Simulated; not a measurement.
# C(101) (R-3m bulk, slab 7 Å thick) with one adsorbed CO2 in a 2 × 1 cell: simulated STM, part 3 of 4

Aim: relax C(101) (R-3m bulk, slab 7 Å thick) with one adsorbed CO2 in a 2 × 1 cell, then simulate its STM images at several biases, and see how charge moves on adsorption.

DFT PBE+D3(BJ), scalar-relativistic, plane waves, PAW. Earlier steps stand in the parts before.

## 6. Slab and adsorbate together, for the difference

Input file input.yaml:

```yaml
crystal:
  lattice:
    - [4.91210538, 0.0, 0.0]
    - [-1.22802635, 3.42128111, 0.0]
    - [0.0, 0.0, 29.9850034135]
  atoms:
    - { symbol: C, position: [0.39992676, 0.59970705, 0.3335000454] }
    - { symbol: C, position: [0.89992676, 0.59970705, 0.3335000454] }
    - { symbol: C, position: [0.16449133, 0.65796532, 0.3562618368] }
    - { symbol: C, position: [0.66449133, 0.65796532, 0.3562618368] }
    - { symbol: C, position: [0.18213581, 0.72854323, 0.4028957439] }
    - { symbol: C, position: [0.68213581, 0.72854323, 0.4028957439] }
    - { symbol: C, position: [0.446700375, 0.7868015, 0.4256575354] }
    - { symbol: C, position: [0.946700375, 0.7868015, 0.4256575354] }
    - { symbol: C, position: [0.4712091152, 0.8954873764, 0.4717840978] }
    - { symbol: C, position: [0.9763953883, 0.8950311739, 0.4717191233] }
    - { symbol: C, position: [0.239878892, 0.9600909603, 0.4958150148] }
    - { symbol: C, position: [0.737520331, 0.9480303129, 0.4931198528] }
    - { symbol: C, position: [0.2754520785, 1.0960352866, 0.5426026977] }
    - { symbol: C, position: [0.7676100421, 1.0719761663, 0.5375087258] }
    - { symbol: C, position: [0.0283358693, 0.1535749539, 0.5620616402] }
    - { symbol: C, position: [0.5546534341, 0.1556354915, 0.5621181067] }
    - { symbol: O, position: [-0.0040104476, 0.2935156645, 0.6023869418] }
    - { symbol: C, position: [0.6924299301, 1.3123851564, 0.6049768908] }
    - { symbol: O, position: [0.6243034065, 1.4556545878, 0.6368172391] }
basis:
  ecutwfc: 420
  fft_grid_basis: typed
kpoints:
  mp_grid: { grid: [6, 8, 1] }
hamiltonian:
  xc: pbe
  dispersion: d3bj
scf:
  occupations: { method: gaussian, width: 0.1 }
output:
  forces: true
  eigenvalues: true
  write_density: true
  volumetric_format: npy
  bader: true
efield:
  axis: 3
  dipole_correction: true
  ramp_width: 0.04
checkpoint:
  read: start.run
  write: ck
  compress: false
  write_wavefunctions: false
  write_every: 100000
```

Command:

```bash
$ dft run input.yaml --threads 4 --pin off --max-ram 5898MiB --backend cpu --events-out ev --progress --plain --runs-dir out
```

Output:

```text
Warning: RAYON_NUM_THREADS=4 ignored (pool sized by the plan → 4); use --threads N
Engine: dft, aarch64-unknown-linux-gnu
Pseudopotentials: kind: paw
Pseudopotential: C, paw, valence charge 4, recommended cutoff 420 eV (normal), C.paw
Pseudopotential: O, paw, valence charge 6, recommended cutoff 420 eV (normal), O.paw
Functional definition: PBE
  parameter kappa = 0.804
  parameter beta = 0.06672455060314922
  exchange = pbe_x(kappa = kappa, mu = beta*pi^2/3)
  correlation = pbe_c(beta = beta)
Crystal: 19 atoms, lattice volume = 503.919 Å³
Basis set: ecut = 420 eV, 9829 PW (Γ), exchange–correlation on 72×50×432 points (8 copies of the dense FFT grid, shifted against one another)
Bands: 59, of which v1, the nominal top of the filled ones, is band 40 counted from 1 (39 counted from 0)
Symmetry: 1 space group operations
Space group: P1 (ITA 1), of the structure as read, at distance tolerance 8.0e-5 Å
k-points: 26 of 48 (time reversal used)
Non-local potential: C, projectors of the file, l = 0: 2, l = 1: 2, l = 2: 1
Non-local potential: O, projectors of the file, l = 0: 2, l = 1: 2, l = 2: 1
PAW form: soft (Blöchl's): semilocal exchange-correlation on the pseudo side does not see the compensation charge
PAW one-centre angular grid: C, 110 points (default); XC on 64 Gauss nodes
PAW one-centre angular grid: O, 110 points (default); XC on 64 Gauss nodes
Initial density: read from a saved state, or passed on in memory by an earlier SCF of this step, an earlier step, the calling program or the single point that the run made first
Stability of the state it starts from, as read at its close in the unpolarized treatment: not read negative (Ritz values of 1 − χ₀K, real part plus size of imaginary part, from 1.0 to 1.6, by its mixing steps under no symmetry)
Initial wavefunctions: pseudopotential atomic-orbital guess
Functional: x = pbe(κ = 0.804, μ = 0.2195149727645171), c = pbe(β = 0.06672455060314922)
iter 1 solved again at ethr=5.32e-7 eV; its pass at ethr=3.10e-3 eV (dr2=4.26e-4 eV) is discarded
SCF iter   1: F=—  HF=-5393.219256 eV  |F-HF|=—  |Δ(HF+E_count)|=         —  Δρ=2.31e-6  dr2=2.90e-8  ethr=5.32e-7  p=-0.052 e·Å  D=-1.86e-2 V/Å  ΔV_dip=0.56 eV  dr2_dipole=1.08e-12  V_vac-E_F(+/−)=7.28/6.72 eV  ⟨swp⟩=7.6  Hψ=15544  notcnv=0  defer=19
efield: sawtooth ramp at fractional position 0.9800 (handed on by an earlier solve), width 0.0400; the density the first Hamiltonian is built on has a dipole p = -0.052 e·Å; the dipole correction subtracts the counter field D = -1.86e-2 V/Å, which shifts the + side's vacuum level by +0.56 eV against the − side's; the planar-averaged density in the ramp window peaks in size at 1.8e-7 e/Å³
eigensolver tolerance schedule: the retry pair's looser diagonalisation over-reported the residual by 14690.92 of it (diagonalisation noise at an unbounded share of the residual, at the tolerance the schedule requests for it); recorded, not acted on — ethr = c·dr2/N_el stays at c = 1.0e-1
preconditioner: auto → LDOS  [metal: Δε(μ)=0.025 eV  Ē_g=14.757 eV  σ=0.100 eV  W_gap=0.14  n_scr=76 (ndim 8)  ℏωp=14.8 eV  f_vac=0.621  D(μ)=8.20/eV (n_scr^D=38)  β→1.0]
SCF iter   2: F=—  HF=-5393.219533 eV  |F-HF|=—  |Δ(HF+E_count)|=   2.77e-4  Δρ=1.87e-6  dr2=1.54e-8  ethr=3.62e-11  p=-0.052 e·Å  D=-1.86e-2 V/Å  ΔV_dip=0.56 eV  dr2_dipole=2.58e-12  V_vac-E_F(+/−)=7.28/6.72 eV  ⟨swp⟩=23.7  Hψ=10733  notcnv=0
SCF iter   3: F=-5393.219533 eV  HF=-5393.219533 eV  |F-HF|=7.41e-8  |Δ(HF+E_count)|=   3.75e-8  Δρ=8.62e-7  dr2=4.55e-9  ethr=1.93e-11  p=-0.052 e·Å  D=-1.86e-2 V/Å  ΔV_dip=0.56 eV  dr2_dipole=3.58e-11  V_vac-E_F(+/−)=7.28/6.72 eV  ⟨swp⟩=5.7  Hψ=5794  notcnv=0
SCF 1 converged in 3 iterations: F = -5393.219533 eV  dr2 = 4.55e-9
SCF converged after 3 iterations
Free energy (F): -5393.219533 eV
Harris-Foulkes:  -5393.219533 eV  (|F-HF|=7.41e-8)
Internal energy: -5393.178527 eV  (E = F + TS)
E sigma→0 (E₀):  -5393.199030 eV
Entropy (-TS):   -0.041006 eV (-2.158 meV/atom)
Fermi energy:    -2.541021 eV
Dipole field:    D = -0.018634 V/Å  (p = -0.051894 e·Å, saw-weighted, corrected)
Work function:   Φ+ = 7.2822 eV   Φ− = 6.7235 eV
Levels:          The Fermi level and band energies are counted from a zero that moves with the ramp; work functions are not
--- Per-component energies (eV) ---
  E_band       = -905.822366
  E_kinetic    = 1877.759794
  E_local      = -78860.719718  (includes V_loc(G=0)·N_el)
  E_nonlocal   = 561.786220
  E_hartree    = 38444.282452
  E_xc         = -955.579726
  E_vxc        = -1187.777837  (∫ρ·V_xc dr)
  E_paw        = -2003.006405  (= ΣΔE_a)
  E_vpaw       = -184.626434  (= ΣTr[D̂ρ^β])
  E_aug_tail   = 0.004980  (compensation charges beyond the density's cutoff)
  E_efield     = 0.000484  (sawtooth field / dipole correction)
  E_vefield    = -0.810025  (∫n·V_field dr)
  E_ewald      = 35544.669813
  E_disp       = -2.376421  (pairwise vdW)
  E_smearing   = -0.041006  (= −TS)
  E_closure    = 0.000000  (closes the sum)
  Σ components = -5393.219533   (vs F -5393.219533, Δ=0.00e0)
--- Forces (eV/Å), atoms counted from 1 ---
  atom   1  C      0.03635219     0.74233166     1.74143169
  atom   2  C     -0.03103672     0.74786147     1.74890202
  atom   3  C     -0.00988167    -1.29477863    -2.88820628
  atom   4  C      0.00324944    -1.28665603    -2.82584096
  atom   5  C     -0.01164462     0.89710305     0.85888042
  atom   6  C      0.01570423     0.93381446     1.17278312
  atom   7  C     -0.44687452    -0.36411113     0.10374400
  atom   8  C      0.43917616    -0.37812811     0.09172908
  atom   9  C      0.00102300    -0.00065683    -0.00061602
  atom  10  C      0.00041372     0.00103719     0.00426319
  atom  11  C     -0.00319339     0.00233174     0.00591461
  atom  12  C     -0.00402457     0.00231801     0.00602257
  atom  13  C      0.01000286    -0.00157124    -0.00821739
  atom  14  C     -0.00422482     0.00090785     0.00134263
  atom  15  C      0.00338966     0.00257709     0.00722075
  atom  16  C     -0.01636990    -0.00248045    -0.01031533
  atom  17  O      0.00756372     0.00335814     0.00475850
  atom  18  C      0.00919175    -0.00674144    -0.01601450
  atom  19  O      0.00118413     0.00148714     0.00223073
  max |Σ_I F_I| component: 1.28e-5 eV/Å
--- Band table (eV; the first three rows and the last of 26) ---
  k-point 0: bands = ["-25.5310", "-23.9302", "-21.6589", "-20.6157", "-19.0394", "-17.4610", "-17.3153", "-17.2005", "-16.8410", "-16.1416", "-15.3149", "-14.7545", "-14.0916", "-13.6773", "-13.3485", "-12.2989", "-11.8001", "-10.5613", "-9.8251", "-9.5166", "-9.2456", "-8.9354", "-8.5280", "-8.3416", "-8.2864", "-7.8001", "-7.4028", "-7.2899", "-6.8429", "-6.7487", "-6.4364", "-5.7955", "-5.5985", "-5.1128", "-4.9193", "-4.7717", "-4.4015", "-4.2744", "-2.9356", "-2.8839", "-2.6196", "-1.6516", "-0.5336", "0.1493", "0.3415", "0.6405", "1.8418", "2.3772", "2.9747", "3.2921", "3.8248", "4.0389", "4.3867", "4.6210", "4.8933", "5.2059", "5.4407", "5.6057", "5.8503"]
  k-point 1: bands = ["-25.5139", "-23.9326", "-21.6163", "-20.5806", "-19.0138", "-17.4725", "-17.3126", "-17.1716", "-16.8392", "-16.1526", "-15.3096", "-14.7520", "-14.0882", "-13.6803", "-13.3483", "-12.3017", "-11.8011", "-10.5633", "-9.8228", "-9.5231", "-9.2994", "-9.2377", "-8.6475", "-8.5264", "-8.3034", "-7.8069", "-7.5764", "-7.2938", "-6.8655", "-6.7534", "-6.4392", "-5.9191", "-5.6021", "-5.3319", "-4.9176", "-4.7208", "-4.3327", "-4.2750", "-2.8867", "-2.8035", "-2.5661", "-1.6332", "-0.4006", "0.0505", "0.4438", "0.6825", "1.8777", "2.8206", "3.2868", "3.4538", "4.0331", "4.4228", "4.5306", "4.8093", "4.9268", "5.3548", "5.5409", "5.5764", "5.8486"]
  k-point 2: bands = ["-25.4716", "-23.9389", "-21.5091", "-20.4936", "-18.9516", "-17.4789", "-17.2912", "-17.1432", "-16.8295", "-16.1851", "-15.2975", "-14.7484", "-14.0812", "-13.6857", "-13.3501", "-12.3074", "-11.8045", "-10.5675", "-10.0020", "-9.8181", "-9.5401", "-9.2955", "-9.2096", "-8.5432", "-8.3201", "-8.0400", "-7.8211", "-7.3017", "-6.9466", "-6.7591", "-6.4470", "-6.2013", "-5.6109", "-5.4691", "-5.0793", "-4.7343", "-4.2772", "-4.2530", "-2.8871", "-2.5416", "-2.4432", "-1.6134", "-0.2263", "-0.0821", "0.5124", "0.6909", "1.9234", "3.4196", "3.5342", "4.5717", "4.6650", "4.8517", "4.9912", "5.3574", "5.3999", "5.5838", "5.7780", "5.9652", "6.0015"]
  k-point 25: bands = ["-25.3561", "-24.0060", "-20.3854", "-20.2611", "-19.5176", "-19.2898", "-18.1978", "-17.7363", "-16.5071", "-16.0636", "-14.3439", "-13.5204", "-12.7141", "-12.0358", "-11.8158", "-11.6849", "-11.1478", "-10.7796", "-10.5602", "-10.1290", "-9.8880", "-9.5183", "-9.3424", "-8.9885", "-8.8645", "-8.8197", "-8.7398", "-8.2988", "-8.0185", "-7.8228", "-7.5585", "-7.5183", "-6.8107", "-6.5788", "-5.9864", "-5.2305", "-4.7368", "-4.3503", "-3.6665", "-2.5001", "-2.4953", "-0.5997", "0.1323", "1.0246", "2.1970", "2.7952", "3.8729", "4.1022", "4.2863", "5.1456", "5.3905", "5.5287", "6.2446", "6.4911", "6.6170", "6.8834", "7.0745", "7.2252", "7.4240"]
--- Bader charges: 19 sites ---
  site symbol  charge [e]  shift [e]
     0      C      0.0138     0.0006
     1      C      0.0128     0.0007
     2      C     -0.0324     0.0005
     3      C     -0.0286     0.0008
     4      C      0.0142     0.0021
     5      C      0.0178     0.0016
     6      C      0.0008     0.0008
     7      C      0.0006     0.0004
     8      C      0.0036     0.0009
     9      C      0.0059     0.0011
    10      C     -0.0061     0.0004
    11      C      0.0132     0.0012
    12      C      0.0418     0.0035
    13      C     -0.0033     0.0013
    14      C      0.5753     0.0108
    15      C      0.0025     0.0032
    16      O     -0.9444     0.0000
    17      C      1.3702     0.0030
    18      O     -1.0578     0.0044
  estimated error of the sums over rays = 4.8e-4 e
```

Wall time 76 s (4 threads of Arm Neoverse V2, shared host); peak memory 1.2 GiB.

Read from this run: work function 7.28 eV (top face), 6.72 eV (bottom face); dipole along +c -0.052 e·Å per cell.

(Part 3 of 4 ends here.)
